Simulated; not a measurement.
# The series with 73 electrons, Ta to Ac¹⁶⁺, part 2 of 2

Aim: how levels and radii change as the nucleus grows at a fixed number of electrons, each ion in its NIST ground configuration.

The radial solver; Dirac Kohn-Sham, LDA (Slater exchange, Perdew-Wang correlation), spin-unpolarised, spherical densities, point nucleus; open shells fill j = l - 1/2 first. In the logs a row gives level, spin channel, occupation and eigenvalue; Etot, Ekin, Encl (electron-nucleus), Eh (Hartree) and Exc are energies, all in hartree; err is the last residual, it the number of iterations. Earlier steps stand in the parts before.

## 11. Pb⁹⁺, [Xe] 4f14 5d5

The run's settings:

```text
Z 82
configuration [Xe] 4f14 5d5
relativity Dirac
functional lda,pw
spin unpolarised
j_filling energy
nucleus point
c 137.035999084
```

What it wrote:

```text
1s1/2   1   2.0000       -3236.11420153
2s1/2   1   2.0000        -582.78613373
2p1/2   1   2.0000        -559.98695791
2p3/2   1   4.0000        -479.59116954
3s1/2   1   2.0000        -143.91327671
3p1/2   1   2.0000        -133.61580991
3p3/2   1   4.0000        -115.67666004
3d3/2   1   4.0000         -98.71785944
3d5/2   1   6.0000         -94.89729908
4s1/2   1   2.0000         -36.63857357
4p1/2   1   2.0000         -32.18329691
4p3/2   1   4.0000         -27.77636206
4d3/2   1   4.0000         -20.50951882
4d5/2   1   6.0000         -19.68587164
4f5/2   1   6.0000         -10.25932304
4f7/2   1   8.0000         -10.07248659
5s1/2   1   2.0000         -10.39863385
5p1/2   1   2.0000          -8.82919102
5p3/2   1   4.0000          -7.92564876
5d3/2   1   4.0000          -5.62116841
5d5/2   1   1.0000          -5.48841014
Etot -20894.682009756532
Ekin 24328.970868759658
Encl -52519.94330182159
Eh 7669.863577026927
Exc -373.5731537215229
err 1.521735224662825e-09
it 15
```

5d5/2 is the highest filled level (-149.35 eV).

## 12. Bi¹⁰⁺, [Xe] 4f14 5d5

Changes since step 11:

```diff
@@ -1,2 +1,2 @@
-Z 82
+Z 83
 configuration [Xe] 4f14 5d5
```

What it wrote:

```text
1s1/2   1   2.0000       -3330.21162017
2s1/2   1   2.0000        -602.90835534
2p1/2   1   2.0000        -579.60644403
2p3/2   1   4.0000        -494.42791124
3s1/2   1   2.0000        -150.10870584
3p1/2   1   2.0000        -139.57345312
3p3/2   1   4.0000        -120.49893699
3d3/2   1   4.0000        -103.20946690
3d5/2   1   6.0000         -99.16228573
4s1/2   1   2.0000         -39.05952381
4p1/2   1   2.0000         -34.48000523
4p3/2   1   4.0000         -29.76123747
4d3/2   1   4.0000         -22.30452343
4d5/2   1   6.0000         -21.42226898
4f5/2   1   6.0000         -11.72529310
4f7/2   1   8.0000         -11.52113228
5s1/2   1   2.0000         -11.59364988
5p1/2   1   2.0000          -9.95264817
5p3/2   1   4.0000          -8.95226932
5d3/2   1   4.0000          -6.52228482
5d5/2   1   1.0000          -6.37113422
Etot -21541.391192292653
Ekin 25198.707861128998
Encl -54195.41832835453
Eh 7836.241384134881
Exc -380.92210920200523
err 1.150900170620373e-09
it 15
```

The top filled level is 5d5/2, -173.37 eV.

## 13. Po¹¹⁺, [Xe] 4f14 5d5

Changes since step 12:

```diff
@@ -1,2 +1,2 @@
-Z 83
+Z 84
 configuration [Xe] 4f14 5d5
```

What it wrote:

```text
1s1/2   1   2.0000       -3426.22643096
2s1/2   1   2.0000        -623.55608142
2p1/2   1   2.0000        -599.74091403
2p3/2   1   4.0000        -509.53740830
3s1/2   1   2.0000        -156.50046900
3p1/2   1   2.0000        -145.72349259
3p3/2   1   4.0000        -125.45270635
3d3/2   1   4.0000        -107.83040491
3d5/2   1   6.0000        -103.54644801
4s1/2   1   2.0000         -41.57864894
4p1/2   1   2.0000         -36.87284447
4p3/2   1   4.0000         -31.82312893
4d3/2   1   4.0000         -24.17504643
4d5/2   1   6.0000         -23.23088984
4f5/2   1   6.0000         -13.26336414
4f7/2   1   8.0000         -13.04079591
5s1/2   1   2.0000         -12.84503580
5p1/2   1   2.0000         -11.13149444
5p3/2   1   4.0000         -10.02698187
5d3/2   1   4.0000          -7.47184189
5d5/2   1   1.0000          -7.30099917
Etot -22200.64833100361
Ekin 26094.20430754677
Encl -55909.09314488512
Eh 8002.547197110394
Exc -388.30669077565574
err 9.021797233564389e-10
it 15
```

The top filled level is 5d5/2, -198.67 eV.

## 14. At¹²⁺, [Xe] 4f14 5d5

Changes since step 13:

```diff
@@ -1,2 +1,2 @@
-Z 84
+Z 85
 configuration [Xe] 4f14 5d5
```

What it wrote:

```text
1s1/2   1   2.0000       -3524.19735782
2s1/2   1   2.0000        -644.74041805
2p1/2   1   2.0000        -620.40103725
2p3/2   1   4.0000        -524.91901865
3s1/2   1   2.0000        -163.09073201
3p1/2   1   2.0000        -152.06797023
3p3/2   1   4.0000        -130.53704036
3d3/2   1   4.0000        -112.57975788
3d5/2   1   6.0000        -108.04854923
4s1/2   1   2.0000         -44.19580510
4p1/2   1   2.0000         -39.36164480
4p3/2   1   4.0000         -33.96089092
4d3/2   1   4.0000         -26.12000298
4d5/2   1   6.0000         -25.11053219
4f5/2   1   6.0000         -14.87236918
4f7/2   1   8.0000         -14.63026775
5s1/2   1   2.0000         -14.15241596
5p1/2   1   2.0000         -12.36537698
5p3/2   1   4.0000         -11.14907832
5d3/2   1   4.0000          -8.46906531
5d5/2   1   1.0000          -8.27717595
Etot -22872.615584348692
Ekin 27016.416649033297
Encl -57662.175849276115
Eh 8168.873860587077
Exc -395.7302446929534
err 7.208980365601768e-10
it 15
```

The top filled level is 5d5/2, -225.23 eV.

## 15. Rn¹³⁺, [Xe] 4f14 5d5

Changes since step 14:

```diff
@@ -1,2 +1,2 @@
-Z 85
+Z 86
 configuration [Xe] 4f14 5d5
```

What it wrote:

```text
1s1/2   1   2.0000       -3624.16522945
2s1/2   1   2.0000        -666.47326704
2p1/2   1   2.0000        -641.59824897
2p3/2   1   4.0000        -540.57227971
3s1/2   1   2.0000        -169.88202260
3p1/2   1   2.0000        -158.60928088
3p3/2   1   4.0000        -135.75121070
3d3/2   1   4.0000        -117.45680666
3d5/2   1   6.0000        -112.66754338
4s1/2   1   2.0000         -46.91111763
4p1/2   1   2.0000         -41.94650022
4p3/2   1   4.0000         -36.17359232
4d3/2   1   4.0000         -28.13851511
4d5/2   1   6.0000         -27.06019818
4f5/2   1   6.0000         -16.55133494
4f7/2   1   8.0000         -16.28853107
5s1/2   1   2.0000         -15.51559577
5p1/2   1   2.0000         -13.65411100
5p3/2   1   4.0000         -12.31799290
5d3/2   1   4.0000          -9.51332905
5d5/2   1   1.0000          -9.29898265
Etot -23557.46390728107
Ekin 27966.367038776458
Encl -59455.93703975271
Eh 8335.30207678119
Exc -403.1959830860103
err 5.865473501585286e-10
it 15
```

The top filled level is 5d5/2, -253.04 eV.

## 16. Fr¹⁴⁺, [Xe] 4f14 5d5

Changes since step 15:

```diff
@@ -1,2 +1,2 @@
-Z 86
+Z 87
 configuration [Xe] 4f14 5d5
```

What it wrote:

```text
1s1/2   1   2.0000       -3726.17306839
2s1/2   1   2.0000        -688.76732678
2p1/2   1   2.0000        -663.34474911
2p3/2   1   4.0000        -556.49686691
3s1/2   1   2.0000        -176.87719813
3p1/2   1   2.0000        -165.35013959
3p3/2   1   4.0000        -141.09464535
3d3/2   1   4.0000        -122.46098569
3d5/2   1   6.0000        -117.40253227
4s1/2   1   2.0000         -49.72493840
4p1/2   1   2.0000         -44.62772582
4p3/2   1   4.0000         -38.46047015
4d3/2   1   4.0000         -30.22986631
4d5/2   1   6.0000         -29.07904873
4f5/2   1   6.0000         -18.29943875
4f7/2   1   8.0000         -18.01471903
5s1/2   1   2.0000         -16.93452451
5p1/2   1   2.0000         -14.99764556
5p3/2   1   4.0000         -13.53326825
5d3/2   1   4.0000         -10.60412111
5d5/2   1   1.0000         -10.36585013
Etot -24255.373418202635
Ekin 28945.14888916792
Encl -61291.71863859287
Eh 8501.903376503771
Exc -410.707045281453
err 5.135828263811759e-10
it 15
```

5d5/2 is the highest filled level (-282.07 eV).

## 17. Ra¹⁵⁺, [Xe] 4f14 5d5

Changes since step 16:

```diff
@@ -1,2 +1,2 @@
-Z 87
+Z 88
 configuration [Xe] 4f14 5d5
```

What it wrote:

```text
1s1/2   1   2.0000       -3830.26620275
2s1/2   1   2.0000        -711.63610827
2p1/2   1   2.0000        -685.65351591
2p3/2   1   4.0000        -572.69256342
3s1/2   1   2.0000        -184.07942618
3p1/2   1   2.0000        -172.29356164
3p3/2   1   4.0000        -146.56689724
3d3/2   1   4.0000        -127.59185193
3d5/2   1   6.0000        -122.25273435
4s1/2   1   2.0000         -52.63781586
4p1/2   1   2.0000         -47.40582780
4p3/2   1   4.0000         -40.82089585
4d3/2   1   4.0000         -32.39346845
4d5/2   1   6.0000         -31.16637040
4f5/2   1   6.0000         -20.11597728
4f7/2   1   8.0000         -19.80808343
5s1/2   1   2.0000         -18.40926947
5p1/2   1   2.0000         -16.39603981
5p3/2   1   4.0000         -14.79453155
5d3/2   1   4.0000         -11.74101917
5d5/2   1   1.0000         -11.47729763
Etot -24966.533845140068
Ekin 29953.933093570246
Encl -63170.942666103845
Eh 8668.742273062668
Exc -418.2665456691367
err 4.3529503730514045e-10
it 15
```

The top filled level is 5d5/2, -312.31 eV.

## 18. Ac¹⁶⁺, [Xe] 4f14 5d5

Changes since step 17:

```diff
@@ -1,2 +1,2 @@
-Z 88
+Z 89
 configuration [Xe] 4f14 5d5
```

What it wrote:

```text
1s1/2   1   2.0000       -3936.49239814
2s1/2   1   2.0000        -735.09396300
2p1/2   1   2.0000        -708.53833108
2p3/2   1   4.0000        -589.15923754
3s1/2   1   2.0000        -191.49217409
3p1/2   1   2.0000        -179.44285143
3p3/2   1   4.0000        -152.16762081
3d3/2   1   4.0000        -132.84906168
3d5/2   1   6.0000        -127.21746149
4s1/2   1   2.0000         -55.65047383
4p1/2   1   2.0000         -50.28148210
4p3/2   1   4.0000         -43.25434998
4d3/2   1   4.0000         -34.62883721
4d5/2   1   6.0000         -33.32155083
4f5/2   1   6.0000         -22.00034336
4f7/2   1   8.0000         -21.66797153
5s1/2   1   2.0000         -19.93999790
5p1/2   1   2.0000         -17.84944635
5p3/2   1   4.0000         -16.10147723
5d3/2   1   4.0000         -12.92367269
5d5/2   1   1.0000         -12.63291488
Etot -25691.145047215334
Ekin 30993.97499803465
Encl -65095.12030326722
Eh 8835.877870830827
Exc -425.87761281359485
err 3.7389341949836777e-10
it 15
```

The top filled level is 5d5/2, -343.76 eV.

## 19. Results

This closing draws on all 2 parts.

```
  ion  E (hartree)  ε(5p3/2) (eV)  ε(4f5/2) (eV)  ε(4f7/2) (eV)  ε(5d3/2) (eV)  ε(5d5/2, empty in some) (eV)  <r>(5d3/2) (bohr)
   Ta  -15616.6869        -36.730        -25.537        -23.551         -3.936                        -3.357              2.209
   W⁺  -16156.1538        -47.740        -41.609        -39.368        -12.178                       -11.409              1.939
 Re²⁺  -16707.2246        -60.478        -60.119        -57.603        -22.059                       -21.080              1.758
 Os³⁺  -17269.9192        -77.693        -84.159        -81.348        -35.774                       -34.502              1.589
 Ir⁴⁺  -17844.2710        -96.821        -110.93        -107.80        -51.398                       -49.808              1.464
 Pt⁵⁺  -18430.3772        -117.63        -140.17        -136.70        -68.720                       -66.785              1.366
 Au⁶⁺  -19028.3475        -140.00        -171.71        -167.87        -87.612                       -85.303              1.285
 Hg⁷⁺  -19638.3013        -163.83        -205.44        -201.21        -107.99                       -105.27              1.217
 Tl⁸⁺  -20260.3671        -189.07        -241.28        -236.64        -129.78                       -126.64              1.158
 Pb⁹⁺  -20894.6820        -215.67        -279.17        -274.09        -152.96                       -149.35              1.106
Bi¹⁰⁺  -21541.3912        -243.60        -319.06        -313.51        -177.48                       -173.37              1.059
Po¹¹⁺  -22200.6483        -272.85        -360.91        -354.86        -203.32                       -198.67              1.018
At¹²⁺  -22872.6156        -303.38        -404.70        -398.11        -230.46                       -225.23             0.9798
Rn¹³⁺  -23557.4639        -335.19        -450.38        -443.23        -258.87                       -253.04             0.9452
Fr¹⁴⁺  -24255.3734        -368.26        -497.95        -490.21        -288.55                       -282.07             0.9135
Ra¹⁵⁺  -24966.5338        -402.58        -547.38        -539.01        -319.49                       -312.31             0.8841
Ac¹⁶⁺  -25691.1450        -438.14        -598.66        -589.62        -351.67                       -343.76             0.8569
```

From Ta to Ac¹⁶⁺ the 5d3/2 level deepens by a factor 89.4 and shrinks by a factor 2.58. 4f5/2 drops below 5p3/2 between Re²⁺ and Os³⁺. 4f7/2 drops below 5p3/2 between Re²⁺ and Os³⁺. With rising charge the levels order more and more by their principal quantum number, as in hydrogen.

Cost: 17 timed runs behind this took 0.22 to 0.26 s of wall time each (median 0.23 s), on one thread (processor not recorded).
